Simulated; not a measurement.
**H₄O₂SSi: a spread of methods and bases**

Aim: run H₄O₂SSi under a spread of inputs, and see what each costs and gives.

Method: the settings change from run to run; program: unnamed code, Gaussian basis.

### Step 1. The relaxed structure

The structure was relaxed beforehand with PBE0-D4 in a triple-zeta def2 set.

SMILES `O[SiH](O)S`, 8 atoms, charge 0, spin multiplicity 1.

Atoms are counted from 1 here; the program's logs count them from 0.

Bond lengths: O1–Si2 1.641 Å, O1–H5 0.959 Å, Si2–O3 1.629 Å, Si2–S4 2.137 Å, Si2–H6 1.476 Å, O3–H7 0.959 Å, S4–H8 1.345 Å. Angles: Si2–O1–H5 116.5°, O1–Si2–O3 106.1°, O1–Si2–S4 110.0°, O1–Si2–H6 114.4°, O3–Si2–S4 115.3°, O3–Si2–H6 107.0°, S4–Si2–H6 104.3°, Si2–O3–H7 117.6°, Si2–S4–H8 94.4°.

### Step 2. BLYP/def2-TZVP

This run has density fitting with cc-pVTZ-jkfit, D4 dispersion.

in.yaml reads:

```yaml
crystal:
  periodic: [false, false, false]
  atoms:
    - {symbol: O, position_ang: [-0.649801, 1.054808, -0.785309]}
    - {symbol: Si, position_ang: [0.268249, 0.303393, 0.349024]}
    - {symbol: O, position_ang: [1.670166, -0.083003, -0.386045]}
    - {symbol: S, position_ang: [-0.807746, -1.342900, 1.184753]}
    - {symbol: H, position_ang: [-1.591248, 1.101813, -0.610442]}
    - {symbol: H, position_ang: [0.608759, 1.144187, 1.513201]}
    - {symbol: H, position_ang: [1.635566, -0.308219, -1.317319]}
    - {symbol: H, position_ang: [-1.041747, -1.927276, -0.003562]}
basis:
  gaussian: {orbitals: def2-TZVP, fitting: {mean_field: cc-pVTZ-jkfit}}
hamiltonian: {xc: {name: BLYP}, dispersion: d4}
output: {forces: true}
```

Command:

```
> dft run in.yaml --threads 2 --pin off --events-out ev --progress --plain --max-ram 4352MiB
```

What it wrote:

```text
Functional definition: BLYP
  name "BLYP"
  cite "Becke, Phys. Rev. A 38, 3098 (1988) doi:10.1103/PhysRevA.38.3098"
  cite "Lee, Yang & Parr, Phys. Rev. B 37, 785 (1988) doi:10.1103/PhysRevB.37.785"
  parameter beta = 0.0042
  parameter a = 0.04918
  parameter b = 0.132
  parameter c = 0.2533
  parameter d = 0.349
  exchange = b88_x(beta = beta)
  correlation = lyp_c(a = a, b = b, c = c, d = d)
520 factors; integrals over basis functions are off by at most 7.0e-1 eV
mean field evaluation 1: about -22864.6090 eV, gradient 9.0e1 eV
mean field evaluation 2: about -22806.4791 eV, gradient 1.9e2 eV
mean field evaluation 4: about -22877.0253 eV, gradient 1.3e1 eV
mean field evaluation 8: about -22877.3990 eV, gradient 1.4e-1 eV
mean field evaluation 16: about -22877.3984 eV, gradient 2.2e-5 eV
mean field -22877.39835722 eV, -840.7288827702 hartree, gradient 2.2e-5 eV, S^2 0.000000; 0 other end points of the search recorded, 0 dependent functions left out
the calculation of the forces begins
reference -22877.39867605 eV, -840.7288944872 hartree; 25, 25 occupied and 135, 135 virtual orbitals, 520 factors
Total energy: -22877.77992572 eV, -840.7429051542 hartree
Atom 0 at    -0.649801     1.054808    -0.785309 Å, force     0.184892     0.291291    -0.533465 eV/Å
Atom 1 at     0.268249     0.303393     0.349024 Å, force    -0.014310     0.118955     0.530552 eV/Å
Atom 2 at     1.670166    -0.083003    -0.386045 Å, force     0.589179     0.002483     0.262289 eV/Å
Atom 3 at    -0.807746    -1.342900     1.184753 Å, force    -0.169165    -0.226564     0.417724 eV/Å
Atom 4 at    -1.591248     1.101813    -0.610442 Å, force    -0.599849     0.055541     0.062709 eV/Å
Atom 5 at     0.608759     1.144187     1.513201 Å, force     0.037280     0.040713     0.068247 eV/Å
Atom 6 at     1.635566    -0.308219    -1.317319 Å, force     0.028317    -0.153082    -0.584820 eV/Å
Atom 7 at    -1.041747    -1.927276    -0.003562 Å, force    -0.056344    -0.129337    -0.223237 eV/Å
Dipole moment:    -0.281682    -0.033534    -0.320600 e Å
```

It took 1.8 s on 2 threads of Arm Neoverse V1, shared host.

Largest force 0.645 eV/Å, dipole 2.06 D.

### Step 3. B3LYP/def2-TZVPD

Options: unrestricted orbitals, atoms shaken by 0.15 Å.

in.yaml reads:

```yaml
crystal:
  periodic: [false, false, false]
  atoms:
    - {symbol: O, position_ang: [-0.595694, 1.113287, -0.855360]}
    - {symbol: Si, position_ang: [0.434225, 0.455880, 0.330646]}
    - {symbol: O, position_ang: [1.596813, -0.012272, -0.237431]}
    - {symbol: S, position_ang: [-0.978398, -1.560653, 1.020948]}
    - {symbol: H, position_ang: [-1.489095, 1.322890, -0.593725]}
    - {symbol: H, position_ang: [0.580134, 1.303213, 1.416874]}
    - {symbol: H, position_ang: [1.606246, 0.074313, -1.426415]}
    - {symbol: H, position_ang: [-1.359618, -1.817457, -0.073104]}
basis:
  gaussian: {orbitals: def2-TZVPD}
magnetization: {spin_polarized: true, initial_magnetization: 0}
hamiltonian: {xc: {name: B3LYP}}
output: {forces: true}
```

Launched as before.

What it wrote:

```text
Functional definition: B3LYP
  name "B3LYP"
  cite "Stephens, Devlin, Chabalowski & Frisch, J. Phys. Chem. 98, 11623 (1994) doi:10.1021/j100096a001"
  cite "Becke, Phys. Rev. A 38, 3098 (1988) doi:10.1103/PhysRevA.38.3098"
  cite "Lee, Yang & Parr, Phys. Rev. B 37, 785 (1988) doi:10.1103/PhysRevB.37.785"
  cite "Vosko, Wilk & Nusair, Can. J. Phys. 58, 1200 (1980) doi:10.1139/p80-159"
  parameter a0 = 0.2
  parameter ax = 0.72
  parameter ac = 0.81
  exchange = (1 - a0 - ax)*slater_x + ax*b88_x + a0*exact_x
  correlation = (1 - ac)*vwn_rpa_c + ac*lyp_c
1157 factors; their error is unknown
mean field evaluation 1: about -22864.8545 eV, gradient 5.8e1 eV
mean field evaluation 2: about -22842.6191 eV, gradient 9.6e1 eV
mean field evaluation 4: about -22875.4210 eV, gradient 5.8e0 eV
mean field evaluation 8: about -22875.5726 eV, gradient 1.2e-1 eV
mean field evaluation 16: about -22875.6037 eV, gradient 1.4e-4 eV
mean field -22875.60372585 eV, -840.6629312839 hartree, gradient 1.7e-5 eV, S^2 0.000000; 0 other end points of the search recorded, 0 dependent functions left out
the calculation of the forces begins
reference -22875.60403005 eV, -840.6629424630 hartree; 25, 25 occupied and 180, 180 virtual orbitals, 1157 factors
Total energy: -22875.60403005 eV, -840.6629424630 hartree
Atom 0 at    -0.595694     1.113287    -0.855360 Å, force     1.531269    -0.305466     0.728697 eV/Å
Atom 1 at     0.434225     0.455880     0.330646 Å, force   -17.451581     2.956904     5.233248 eV/Å
Atom 2 at     1.596813    -0.012272    -0.237431 Å, force    14.557130    -4.855720   -13.028908 eV/Å
Atom 3 at    -0.978398    -1.560653     1.020948 Å, force     3.138088     2.986193     5.638981 eV/Å
Atom 4 at    -1.489095     1.322890    -0.593725 Å, force    -0.365695     0.012113     0.120459 eV/Å
Atom 5 at     0.580134     1.303213     1.416874 Å, force     0.213162     1.005343     1.669467 eV/Å
Atom 6 at     1.606246     0.074313    -1.426415 Å, force     0.249174    -0.645820     5.452135 eV/Å
Atom 7 at    -1.359618    -1.817457    -0.073104 Å, force    -1.871547    -1.153547    -5.814079 eV/Å
Dipole moment:     0.306104     0.533349    -0.493650 e Å
```

It took 11 s on 2 threads of Arm Neoverse V1, shared host; peak memory 0.64 GiB.

Largest force 20.131 eV/Å, dipole 3.79 D, ⟨S²⟩ 0.000.

### Step 4. BHLYP/ANO-RCC-VTZP

Options: coordinates scaled by 1.25, D3(BJ) with three-body dispersion, high accuracy, the search for lower states set to light.

in.yaml reads:

```yaml
crystal:
  periodic: [false, false, false]
  atoms:
    - {symbol: O, position_ang: [-0.812251, 1.318510, -0.981637]}
    - {symbol: Si, position_ang: [0.335311, 0.379242, 0.436280]}
    - {symbol: O, position_ang: [2.087708, -0.103754, -0.482556]}
    - {symbol: S, position_ang: [-1.009682, -1.678625, 1.480942]}
    - {symbol: H, position_ang: [-1.989059, 1.377266, -0.763053]}
    - {symbol: H, position_ang: [0.760949, 1.430233, 1.891501]}
    - {symbol: H, position_ang: [2.044457, -0.385274, -1.646649]}
    - {symbol: H, position_ang: [-1.302183, -2.409095, -0.004453]}
basis:
  gaussian: {orbitals: ANO-RCC-VTZP}
hamiltonian: {xc: {name: BHLYP}, dispersion: d3bjatm}
accuracy: high
scf: {lower_state_search: light}
```

The command is unchanged.

What it wrote:

```text
Functional definition: BHLYP
  name "BHLYP"
  cite "Becke, J. Chem. Phys. 98, 1372 (1993) doi:10.1063/1.464304"
  cite "Becke, Phys. Rev. A 38, 3098 (1988) doi:10.1103/PhysRevA.38.3098"
  cite "Lee, Yang & Parr, Phys. Rev. B 37, 785 (1988) doi:10.1103/PhysRevB.37.785"
  parameter a = 0.5
  exchange = (1 - a)*b88_x + a*exact_x
  correlation = lyp_c
3487 factors; integrals over basis functions are off by at most 3.8e-9 eV
mean field evaluation 1: about -22907.9097 eV, gradient 6.9e1 eV
mean field evaluation 2: about -22882.7863 eV, gradient 1.3e2 eV
mean field evaluation 4: about -22917.0516 eV, gradient 6.7e0 eV
mean field evaluation 8: about -22917.4268 eV, gradient 5.1e-1 eV
mean field evaluation 16: about -22917.4276 eV, gradient 5.7e-4 eV
mean field -22917.42756169 eV, -842.1999289016 hartree, gradient 8.1e-8 eV, S^2 0.000000; 0 other end points of the search recorded, 0 dependent functions left out
reference -22917.42759493 eV, -842.1999301233 hartree; 25, 25 occupied and 159, 159 virtual orbitals, 3487 factors
Total energy: -22917.67298766 eV, -842.2089481399 hartree
Relativity: scalar
```

Wall time 86 s (2 threads of Arm Neoverse V1, shared host); peak memory 1.1 GiB.

### Step 5. wB97X/def2-SVPD

This run has relativity set to none, the search for lower states set to light.

in.yaml reads:

```yaml
crystal:
  periodic: [false, false, false]
  atoms:
    - {symbol: O, position_ang: [-0.649801, 1.054808, -0.785309]}
    - {symbol: Si, position_ang: [0.268249, 0.303393, 0.349024]}
    - {symbol: O, position_ang: [1.670166, -0.083003, -0.386045]}
    - {symbol: S, position_ang: [-0.807746, -1.342900, 1.184753]}
    - {symbol: H, position_ang: [-1.591248, 1.101813, -0.610442]}
    - {symbol: H, position_ang: [0.608759, 1.144187, 1.513201]}
    - {symbol: H, position_ang: [1.635566, -0.308219, -1.317319]}
    - {symbol: H, position_ang: [-1.041747, -1.927276, -0.003562]}
basis:
  gaussian: {orbitals: def2-SVPD}
hamiltonian: {xc: {name: wB97X}, pseudopotentials: {relativity: none}}
scf: {lower_state_search: light}
output: {forces: true}
```

Same command.

What it wrote:

```text
Functional definition: wB97X
  name "wB97X"
  cite "Chai & Head-Gordon, J. Chem. Phys. 128, 084106 (2008) doi:10.1063/1.2834918"
  cite "Becke, J. Chem. Phys. 107, 8554 (1997) doi:10.1063/1.475007"
  parameter omega = 0.3/bohr
  parameter cx = 0.157706
  parameter cx1 = 0.726479
  parameter cx2 = 1.04760
  parameter cx3 = -5.70635
  parameter cx4 = 13.2794
  parameter css1 = -4.33879
  parameter css2 = 18.2308
  parameter css3 = -31.7430
  parameter css4 = 17.2901
  parameter cos1 = 2.37031
  parameter cos2 = -11.3995
  parameter cos3 = 6.58405
  parameter cos4 = -3.78132
  # The coefficients of nought are those of the uniform gas.
  exchange = spin_sum(e_x_unif_sr(omega)*poly(b97_u_x, 1 - cx, cx1, cx2, cx3, cx4)) + cx*exact_x_sr(omega)
      + exact_x_lr(omega)
  correlation = spin_sum(e_c_pw_same_spin*poly(b97_u_same, 1, css1, css2, css3, css4))
      + integral(e_c_pw_opposite_spin*poly(b97_u_opposite, 1, cos1, cos2, cos3, cos4))
1133 factors; their error is unknown
470 factors; integrals over basis functions are off by at most 1.7e-5 eV
mean field evaluation 1: about -22859.1680 eV, gradient 6.1e1 eV
mean field evaluation 2: about -22858.1141 eV, gradient 6.8e1 eV
mean field evaluation 4: about -22865.7671 eV, gradient 1.2e0 eV
mean field evaluation 8: about -22865.7719 eV, gradient 3.3e-2 eV
mean field evaluation 16: about -22865.8615 eV, gradient 2.7e-5 eV
mean field -22865.86150082 eV, -840.3049111177 hartree, gradient 2.7e-5 eV, S^2 0.000000; 0 other end points of the search recorded, 0 dependent functions left out
the calculation of the forces begins
reference -22865.86145354 eV, -840.3049093800 hartree; 25, 25 occupied and 104, 104 virtual orbitals, 1133 factors
Total energy: -22865.86145354 eV, -840.3049093800 hartree
Atom 0 at    -0.649801     1.054808    -0.785309 Å, force    -0.510175     0.297296    -0.493185 eV/Å
Atom 1 at     0.268249     0.303393     0.349024 Å, force    -0.083294     0.018157     1.030716 eV/Å
Atom 2 at     1.670166    -0.083003    -0.386045 Å, force     0.667214    -0.240306    -0.434500 eV/Å
Atom 3 at    -0.807746    -1.342900     1.184753 Å, force    -0.062644    -0.078012     0.053725 eV/Å
Atom 4 at    -1.591248     1.101813    -0.610442 Å, force    -0.080873     0.072159    -0.089045 eV/Å
Atom 5 at     0.608759     1.144187     1.513201 Å, force     0.006520     0.054086     0.054916 eV/Å
Atom 6 at     1.635566    -0.308219    -1.317319 Å, force     0.109612    -0.030154    -0.065721 eV/Å
Atom 7 at    -1.041747    -1.927276    -0.003562 Å, force    -0.046360    -0.093226    -0.056904 eV/Å
Dipole moment:    -0.281884    -0.022728    -0.302608 e Å
```

Wall time 7 s (2 threads of Arm Neoverse V1, shared host); peak memory 0.4 GiB.

Largest force 1.034 eV/Å, dipole 1.99 D.

### Step 6. LC-wPBE/cc-pVTZ-DK

Set apart from the defaults: atoms shaken by 0.15 Å, finite nuclei.

in.yaml reads:

```yaml
crystal:
  periodic: [false, false, false]
  atoms:
    - {symbol: O, position_ang: [-0.761579, 1.065584, -0.741442]}
    - {symbol: Si, position_ang: [0.415550, 0.105400, 0.631264]}
    - {symbol: O, position_ang: [1.629349, 0.030534, -0.521596]}
    - {symbol: S, position_ang: [-0.834587, -1.286555, 1.230083]}
    - {symbol: H, position_ang: [-1.534351, 0.916344, -0.319321]}
    - {symbol: H, position_ang: [0.416332, 1.202452, 1.457128]}
    - {symbol: H, position_ang: [1.425358, -0.419134, -1.378339]}
    - {symbol: H, position_ang: [-1.146384, -2.282909, -0.000959]}
basis:
  gaussian: {orbitals: cc-pVTZ-DK, nuclear_model: gaussian}
hamiltonian: {xc: {name: LC-wPBE}}
```

Same command.

What it wrote:

```text
Functional definition: LC-wPBE
  name "LC-wPBE"
  cite "Vydrov & Scuseria, J. Chem. Phys. 125, 234109 (2006) doi:10.1063/1.2409292"
  cite "Heyd & Scuseria, J. Chem. Phys. 120, 7274 (2004) doi:10.1063/1.1668634"
  cite "Ernzerhof & Perdew, J. Chem. Phys. 109, 3313 (1998) doi:10.1063/1.476928"
  cite "Perdew, Burke & Ernzerhof, Phys. Rev. Lett. 77, 3865 (1996) doi:10.1103/PhysRevLett.77.3865"
  parent pbe
  parameter omega = 0.4/bohr
  exchange = pbe_x_sr(omega) + exact_x_lr(omega)
  correlation = pbe_c
1113 factors; their error is unknown
335 factors; integrals over basis functions are off by at most 3.3e-5 eV
mean field evaluation 1: about -22907.3051 eV, gradient 7.2e1 eV
mean field evaluation 2: about -22902.4980 eV, gradient 9.2e1 eV
mean field evaluation 4: about -22916.0847 eV, gradient 4.4e0 eV
mean field evaluation 8: about -22916.1145 eV, gradient 5.0e-2 eV
mean field evaluation 16: about -22916.0622 eV, gradient 9.0e-5 eV
mean field -22916.06222656 eV, -842.1497537613 hartree, gradient 5.5e-6 eV, S^2 0.000000; 0 other end points of the search recorded, 0 dependent functions left out
reference -22916.06222657 eV, -842.1497537615 hartree; 25, 25 occupied and 159, 159 virtual orbitals, 1113 factors
Total energy: -22916.06222657 eV, -842.1497537615 hartree
Relativity: scalar
```

It took 2.9 s on 2 threads of Arm Neoverse V1, shared host; peak memory 0.27 GiB.

[end of part 1 of 2]
